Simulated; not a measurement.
# BeBH (singlet): one geometry, many settings at distance B1–Be2 = 1.866 Å, part 2 of 2

Gaussian basis; the settings change from run to run. The steps go on from the part before.

## Step 9: MP2 on UHF/cc-pVDZ

File in.yaml:

```yaml
crystal:
  periodic: [false, false, false]
  atoms:
    - {symbol: B, position_ang: [0.000000, 0.000000, 1.692226]}
    - {symbol: Be, position_ang: [0.000000, 0.000000, -0.173774]}
    - {symbol: H, position_ang: [0.000000, 0.000000, -1.518453]}
basis:
  gaussian: {orbitals: cc-pVDZ, fitting: {mean_field: def2-universal-jkfit}}
magnetization: {spin_polarized: true, initial_magnetization: 0}
correlation: {method: mp2, electrons: outside_noble_gas}
output: {forces: true}
```

Launch:

```sh
$ dft run in.yaml --threads 1 --pin off --events-out ev --progress --plain --max-ram 2393MiB
```

Log:

```text
Functional definition: HF
  name "HF"
  cite "Fock, Z. Phys. 61, 126 (1930) doi:10.1007/BF01340294"
  parent pbe
  exchange = exact_x
  correlation = 0
144 factors; integrals over basis functions are off by at most 3.8e-1 eV
mean field evaluation 1: about -1079.9221 eV, gradient 7.4e0 eV
mean field evaluation 2: about -1080.7153 eV, gradient 2.4e0 eV
mean field evaluation 4: about -1080.8363 eV, gradient 1.5e-1 eV
mean field evaluation 8: about -1081.0140 eV, gradient 1.1e0 eV
mean field evaluation 16: about -1079.9221 eV, gradient 7.4e0 eV
mean field evaluation 32: about -1075.9498 eV, gradient 1.1e1 eV
mean field evaluation 64: about -1078.7560 eV, gradient 1.2e0 eV
mean field evaluation 96: about -1081.4451 eV, gradient 2.2e0 eV
mean field -1081.53284118 eV, -39.7455988240 hartree, gradient 2.7e-6 eV, S^2 0.903640; 19 other end points of the search recorded, 0 dependent functions left out
2 core orbitals not correlated: weight in the atoms' cores, before any rotation towards them, 1.000 or more for the frozen orbitals, at most 0.000 for the correlated occupied ones
reference -1081.53284118 eV, -39.7455988240 hartree; 3, 3 occupied and 28, 28 virtual orbitals, 144 factors
second order -1.95882907 eV of doubles, -0.00000000 eV of singles
the calculation of the forces begins
Total energy: -1083.49167025 eV, -39.8175844647 hartree
Atom 0 at     0.000000     0.000000     1.692226 Å, force    -0.000000     0.000000     0.851811 eV/Å
Atom 1 at     0.000000     0.000000    -0.173774 Å, force     0.000000    -0.000000    -0.921765 eV/Å
Atom 2 at     0.000000     0.000000    -1.518453 Å, force    -0.000000     0.000000     0.069953 eV/Å
Dipole moment:     0.000000    -0.000000    -0.162778 e Å
```

It took 0.48 s on 1 thread of Intel Xeon at 2.60GHz, shared host.

From the report: ⟨S²⟩ of the determinant 0.904 (pure singlet: 0.00). The determinant of MP2 (⟨S²⟩ 0.90) is far from a pure spin state, so its energy mixes those of several spin states; that is harmless only where they are near-degenerate.

## Step 10: BCCD(T) on UHF/def2-SVP

File in.yaml:

```yaml
crystal:
  periodic: [false, false, false]
  atoms:
    - {symbol: B, position_ang: [0.000000, 0.000000, 1.692226]}
    - {symbol: Be, position_ang: [0.000000, 0.000000, -0.173774]}
    - {symbol: H, position_ang: [0.000000, 0.000000, -1.518453]}
basis:
  gaussian: {orbitals: def2-SVP}
magnetization: {spin_polarized: true, initial_magnetization: 0}
correlation: {method: bccd_t, electrons: valence}
```

The command is unchanged.

Log:

```text
Functional definition: HF
  name "HF"
  cite "Fock, Z. Phys. 61, 126 (1930) doi:10.1007/BF01340294"
  parent pbe
  exchange = exact_x
  correlation = 0
323 factors; integrals over basis functions are off by at most 4.7e-4 eV
mean field evaluation 1: about -1078.7591 eV, gradient 7.3e0 eV
mean field evaluation 2: about -1078.8085 eV, gradient 7.4e0 eV
mean field evaluation 4: about -1079.7023 eV, gradient 5.7e-1 eV
mean field evaluation 8: about -1079.7107 eV, gradient 2.2e-3 eV
mean field evaluation 16: about -1079.8873 eV, gradient 1.1e0 eV
mean field evaluation 32: about -1079.7107 eV, gradient 7.3e-3 eV
mean field evaluation 64: about -1077.4363 eV, gradient 4.8e-1 eV
mean field evaluation 96: about -1077.4422 eV, gradient 4.1e-3 eV
mean field evaluation 128: about -1080.3820 eV, gradient 1.2e-1 eV
mean field evaluation 160: about -1080.0295 eV, gradient 1.5e0 eV
mean field evaluation 192: about -1075.1964 eV, gradient 3.2e0 eV
mean field evaluation 224: about -1073.3469 eV, gradient 5.0e-4 eV
mean field evaluation 256: about -1079.5625 eV, gradient 1.8e0 eV
mean field evaluation 288: about -1080.2066 eV, gradient 1.7e0 eV
mean field evaluation 320: about -1077.3533 eV, gradient 1.7e0 eV
mean field evaluation 352: about -1078.8397 eV, gradient 2.9e0 eV
mean field evaluation 384: about -1080.0651 eV, gradient 1.8e-1 eV
mean field evaluation 416: about -1077.2567 eV, gradient 2.5e0 eV
mean field evaluation 448: about -1073.9682 eV, gradient 1.6e0 eV
mean field evaluation 480: about -1073.4002 eV, gradient 2.4e0 eV
mean field evaluation 512: about -1078.5366 eV, gradient 3.4e-2 eV
mean field evaluation 544: about -1075.3039 eV, gradient 1.0e-3 eV
mean field evaluation 576: about -1080.0656 eV, gradient 1.2e-1 eV
mean field evaluation 608: about -1075.3039 eV, gradient 1.5e-3 eV
mean field evaluation 640: about -1078.5366 eV, gradient 1.8e-2 eV
mean field evaluation 672: about -1077.4419 eV, gradient 1.4e-2 eV
mean field evaluation 704: about -1080.0662 eV, gradient 1.1e-2 eV
mean field evaluation 736: about -1080.0648 eV, gradient 1.8e-1 eV
mean field evaluation 768: about -1078.5313 eV, gradient 2.5e-1 eV
mean field evaluation 800: about -1075.3185 eV, gradient 4.5e-1 eV
mean field evaluation 832: about -1078.9737 eV, gradient 6.8e0 eV
mean field evaluation 864: about -1080.0587 eV, gradient 3.3e-1 eV
mean field evaluation 896: about -1078.5356 eV, gradient 5.4e-2 eV
mean field evaluation 928: about -1079.6762 eV, gradient 1.1e0 eV
mean field evaluation 960: about -1073.8958 eV, gradient 1.9e-3 eV
mean field evaluation 992: about -1078.5300 eV, gradient 3.4e-1 eV
mean field evaluation 1024: about -1077.4421 eV, gradient 3.8e-3 eV
mean field evaluation 1056: about -1078.5366 eV, gradient 1.4e-6 eV
mean field -1080.38376971 eV, -39.7033712266 hartree, gradient 2.2e-6 eV, S^2 0.883777; 20 other end points of the search recorded, 0 dependent functions left out
determinant -1080.38376971 eV, -39.7033712266 hartree, with singles and doubles -1082.95296306 eV, -39.7977873406 hartree
determinant -1080.06618205 eV, -39.6917000952 hartree, with singles and doubles -1082.74396993 eV, -39.7901069848 hartree
determinant -1078.53664881 eV, -39.6354907854 hartree, with singles and doubles -1081.42846179 eV, -39.7417629521 hartree
determinant -1080.38376971 eV, -39.7033712266 hartree, with singles and doubles -1082.95893372 eV, -39.7980067582 hartree
determinant -1080.06618205 eV, -39.6917000952 hartree, with singles and doubles -1082.80146440 eV, -39.7922198675 hartree
1 core orbitals not correlated: weight in the atoms' cores, before any rotation towards them, 1.000 or more for the frozen orbitals, at most 0.000 for the correlated occupied ones
reference -1080.38376971 eV, -39.7033712266 hartree; 4, 4 occupied and 23, 23 virtual orbitals, 323 factors
second order -1.79474121 eV of doubles, -0.00000000 eV of singles
cycle   1  -2.57471249 eV  change    4.5e-4 eV  update   4.1e-3
cycle   2  -2.57293626 eV  change    1.8e-3 eV  update   1.6e-3
cycle   3  -2.57270935 eV  change    2.3e-4 eV  update   1.1e-3
cycle   4  -2.57317489 eV  change   -4.7e-4 eV  update   8.5e-4
cycle   5  -2.57358515 eV  change   -4.1e-4 eV  update   6.7e-4
cycle   6  -2.57393493 eV  change   -3.5e-4 eV  update   5.6e-4
cycle   7  -2.57454910 eV  change   -6.1e-4 eV  update   4.7e-4
cycle   8  -2.57508387 eV  change   -5.3e-4 eV  update   3.2e-4
cycle   9  -2.57520169 eV  change   -1.2e-4 eV  update   1.6e-4
cycle  10  -2.57522544 eV  change   -2.4e-5 eV  update   7.0e-5
cycle  11  -2.57523717 eV  change   -1.2e-5 eV  update   3.6e-5
cycle  12  -2.57524517 eV  change   -8.0e-6 eV  update   2.1e-5
cycle  13  -2.57526078 eV  change   -1.6e-5 eV  update   1.1e-5
cycle  14  -2.57526422 eV  change   -3.4e-6 eV  update   4.9e-6
cycle  15  -2.57526714 eV  change   -2.9e-6 eV  update   2.3e-6
perturbative correction -0.07017855 eV, -0.0025790141 hartree
Total energy: -1083.02921541 eV, -39.8005895627 hartree
```

It took 2.7 s on 1 thread of Intel Xeon at 2.60GHz, shared host.

From the report: ⟨S²⟩ of the determinant 0.884 (pure singlet: 0.00); correlation -2.6454 eV; largest double amplitude 0.11. The determinant of BCCD(T) (⟨S²⟩ 0.88) is far from a pure spin state, so its energy mixes those of several spin states; that is harmless only where they are near-degenerate.

## Step 11: All runs side by side

Where basis and cores are those of an earlier FCI/cc-pVDZ run (-1084.3623 eV), and the records show the same count of frozen orbitals and kind of state, the miss against it is given; a blank cell means that this couldn't be shown. † marks a result that the program doubts.

| level | correlated | functions | energy (eV) | from FCI (meV) | time |
| --- | --- | --- | --- | --- | --- |
| NEVPT4(SD)(4,2)/cc-pVDZ † | outside noble gas | 33 | -1084.0260 | 336.3 | 0.54 s |
| NEVPT2(6,4)/def2-SVPD (relativity set) | valence | 40 | -1082.1567 |  | 0.63 s |
| BCCD on RHF/cc-pVDZ | outside noble gas | 33 | -1084.2511 | 111.2 | 0.73 s |
| CCSDT(Q) on UHF/def2-SVP † | outside noble gas | 28 | -1083.1924 |  | 5.5 s |
| MP2 on RHF/6-31G | valence | 20 | -1081.7919 |  | 0.18 s |
| BCCD on RHF/cc-pVTZ | valence | 74 | -1085.1675 |  | 2.4 s |
| MP2 on RHF/6-31G | all | 20 | -1081.8262 |  | 0.18 s |
| MP2 on UHF/cc-pVDZ | outside noble gas | 33 | -1083.4917 | 870.6 | 0.48 s |
| BCCD(T) on UHF/def2-SVP | valence | 28 | -1083.0292 |  | 2.7 s |

## Step 12: What came out

What follows sums up all 2 parts.

```
quantity                              value
    runs                                  9
quickest           MP2 on RHF/6-31G, 0.18 s
 slowest  CCSDT(Q) on UHF/def2-SVP †, 5.5 s
```

**Reading.** Total energies in different bases, with other cores or another treatment of relativity can't be set against each other. CCSDT(Q) on UHF/def2-SVP † took 31 times as long as MP2 on RHF/6-31G; the jobs differ in more than the method. Among the correlated runs with a miss given, it spans +111 to +871 meV.
